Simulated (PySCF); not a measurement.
**C₅H₁₀O₂: geometry, NMR shifts, spin-spin couplings and electronic excitations**

Wanted: the NMR shifts, spin-spin couplings and electronic excitations of C₅H₁₀O₂ (`COC(=O)C(C)C`), by calculation.

Computed with PySCF 2.14.0, with density-fitted response routines of our own, on a single molecule in the gas phase. Atoms count from 0, in the outputs and in this text.

### 1 The starting structure

17 atoms, charge 0, multiplicity 1; geometry from: GFN2-xTB.

Bonds of the start (Å): C0–O1 1.42, O1–C2 1.34, C2–O3 1.20, C2–C4 1.52, C4–C5 1.52, C4–C6 1.53, C0–H7 1.09, C0–H8 1.09, C0–H9 1.09, C4–H10 1.09, C5–H11 1.09, C5–H12 1.09, C5–H13 1.09, C6–H14 1.09, C6–H15 1.09, C6–H16 1.09.

### 2 Geometry optimisation at PBE0-D3(BJ)/def2-SVP

The job: settings as JSON, then the geometry in Å.

```
{"job": {"xc": "PBE0", "basis": "def2-SVP", "d3": "d3bj", "grid": 1, "kind": "geom"}, "charge": 0, "multiplicity": 1}
C      2.795243    -0.358804     0.129577
O      1.452904    -0.214393     0.573304
C      0.567036     0.202005    -0.342361
O      0.861983     0.461365    -1.478033
C     -0.831180     0.250977     0.243966
C     -1.668322     1.301984    -0.476288
C     -1.441417    -1.147156     0.097494
H      2.834700    -0.988456    -0.761746
H      3.220321     0.617536    -0.112514
H      3.340860    -0.818468     0.949743
H     -0.743373     0.488785     1.307670
H     -2.700570     1.261232    -0.138618
H     -1.638257     1.123547    -1.547980
H     -1.276309     2.297926    -0.286073
H     -1.503562    -1.421008    -0.953436
H     -0.834050    -1.884634     0.617376
H     -2.443006    -1.160408     0.520964
```

**Question.** This job is followed by: GIAO PBE0/pcSseg-1 NMR shielding, non-relativistic, gas phase; B3LYP/pcJ-1 indirect spin-spin coupling, non-relativistic, gas phase; TDDFT CAM-B3LYP/def2-SVPD, vertical, gas phase, core orbitals frozen in the response; GIAO HF/pcSseg-1 NMR shielding, non-relativistic, gas phase. What will the session give for the following? point group; rotational constants (main isotopes); 13C shifts against TMS (PBE0/pcSseg-1, means over atoms taken as alike); 1H shifts against TMS (PBE0/pcSseg-1, means over atoms taken as alike); 17O shifts against H2O (PBE0/pcSseg-1); largest coupling of the table (B3LYP/pcJ-1); lowest singlet (CAM-B3LYP/def2-SVPD); brightest single state of those computed; lowest triplet; vertical ionisation energy (ΔSCF); range of the shift of O1.

**Answer**, as computed:

| quantity | value |
| --- | --- |
| point group | C1 |
| rotational constants (main isotopes) | 4.71, 1.85, 1.47 GHz |
| 13C shifts against TMS (PBE0/pcSseg-1, means over atoms taken as alike) | 181.5, 51.9, 35.2, 20.2 ppm |
| 1H shifts against TMS (PBE0/pcSseg-1, means over atoms taken as alike) | 3.59, 2.21, 1.12 ppm |
| 17O shifts against H2O (PBE0/pcSseg-1) | 437.7, 184.3 ppm |
| measured, and computed on the same scale | C4 δ 34.1, 35.2; C5 δ 19.1, 20.2; H10 δ 2.56, 2.21; H11 δ 1.17, 1.12 ppm |
| largest coupling of the table (B3LYP/pcJ-1) | 1J(C,H) C0–H7, 151.6 Hz |
| lowest singlet (CAM-B3LYP/def2-SVPD) | 5.92 eV (209 nm), f = 0.001 |
| brightest single state of those computed | state 3, 8.18 eV, f = 0.101 |
| lowest triplet | 5.39 eV |
| vertical ionisation energy (ΔSCF) | 10.29 eV |
| range of the shift of O1 | 142.6 to 184.3 ppm |

**Reading.** Relaxing lowered the energy by 0.040 eV in 10 steps; the close pair that moved most is C6–H14, from 1.088 to 1.102 Å. No frequency check was run at this level, so the end point may be a saddle. The most deshielded carbon is C2 (ester carbonyl carbon), at 181.5 ppm: it is a carbonyl in resonance with an O or N lone pair, the region of acids, esters and amides. At PBE0/pcSseg-1: Shielding is most anisotropic at O3 (span 729 ppm, paramagnetic term -506 ppm). 2 measured 13C shifts can be compared: mean absolute error 1.1 ppm, mean signed error +1.1 ppm. Against the measured 1H shifts the unscaled results are off by 0.20 ppm on average (signed mean -0.20, 2 signals). Vibration, temperature and solvent are missing from the calculation, and it holds one conformer, so part of the miss against the measured shifts is not the functional's. Of the pairs tabulated at B3LYP/pcJ-1, C0–H7 (mean over like pairs) couples most strongly (151.6 Hz; Fermi contact 150.7 Hz). Couplings across rotatable bonds belong to this one conformer; where others are populated, the observed values are averages. The first singlet state (HOMO→LUMO+1 0.54, HOMO→LUMO 0.25) lies at 5.92 eV and is weak; of the 10 states computed, the strongest absorption comes from state 3 at 8.18 eV. The lowest triplet lies 0.53 eV below the lowest singlet (triplets in Tamm-Dancoff, singlets in full TDDFT). ΔSCF puts the ionisation energy at 10.29 eV, 0.84 eV above −ε(HOMO).

**Sources of the measured values.**

From Pretsch, Buehlmann, Badertscher, Structure Determination of Organic Compounds, 4th ed. (2009), for a solution: 13C shift of C4 against TMS 34.1 ppm; 13C shift of C5, C6 against TMS 19.1 ppm; 1H shift of H10 against TMS 2.56 ppm; 1H shift of H11, H12, H13, H14, H15, H16 against TMS 1.17 ppm.

Wall times with 17 atoms in the input: HF/pcSseg-1 NMR shielding, 14 s; PBE0/pcSseg-1 NMR shielding, 33 s; B3LYP/pcJ-1 indirect spin-spin coupling, 1.9 min; PBE0-D3(BJ)/def2-SVP geometry optimisation, 2.4 min; TDDFT CAM-B3LYP/def2-SVPD, 5.2 min. They ran on one thread (processor not recorded). The times give a sense of scale, and aren't a controlled comparison.
